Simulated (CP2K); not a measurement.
Crystal: Si2Ru.

```
Ru Si
1.0
     4.01820    0.00000    0.00000
     2.00910    3.47986    0.00000
     2.00910    1.15995    3.28084
Ru Si
1 2
Direct
  0.00000 0.00000 0.00000
  0.75000 0.75000 0.75000
  0.25000 0.25000 0.25000
```

The cell comes from a database or a generator and needn't be the stable form of this composition.

| Property | Result |
| --- | --- |
| Program | CP2K 2026.2 |
| Task | single point |
| Functional | PBE |
| Potentials or basis | POTENTIAL_UZH Ru GTH-PBE-q16, Si GTH-PBE-q4; TZVP-MOLOPT-PBE-GTH basis |
| Density cutoff | 6123 eV |
| k mesh | 8 × 8 × 8 |
| Occupations | fermi-dirac, width 0.05 eV |
| Spin | no spin polarisation |

On this cell: pressure 0.5 GPa; largest force zero by symmetry; band gap on the k mesh none (metal or under the smearing width).

The same run follows on a disturbed copy (atoms moved at random, drawn with an rms of 0.05 Å):

```xyz
3
Lattice="4.0182 0.0000 0.0000 2.0091 3.4799 0.0000 2.0091 1.1600 3.2808" Properties=species:S:1:pos:R:3 pbc="T T T"
Ru    0.0019   -0.0501    0.0099
Si    6.0213    3.4958    2.4566
Si    2.0548    1.1375    0.8587
```

Problem. What changes?

Solution. The energy (extrapolated to zero smearing) moves by +7.4 meV/atom; pressure 0.9 GPa; largest force 0.362 eV/Å; band gap on the k mesh none (metal or under the smearing width).

Forces in eV/Å, atoms in the order of the input:
```
Ru   0.111  0.335  0.081
Si   0.139 -0.311  0.119
Si  -0.249 -0.024 -0.199
```

Stress tensor (GPa, compression positive):
```
 1.19 -1.55 -1.18
-1.55 -1.12  0.84
-1.18  0.84  2.76
```

Caveats: the basis of atomic orbitals isn't converged, which shifts pressures, moduli and gaps.

Timing: of two timed runs behind this (PBE single point; inputs of 3 atoms), the shorter took 2.3 min of wall time and the longer 3.1 min, on one thread of Arm Neoverse N1. Launch command: `OMP_NUM_THREADS=1 cp2k.psmp -i si2ru_scf.inp -o si2ru_scf.out`. The hosts were shared with other jobs.
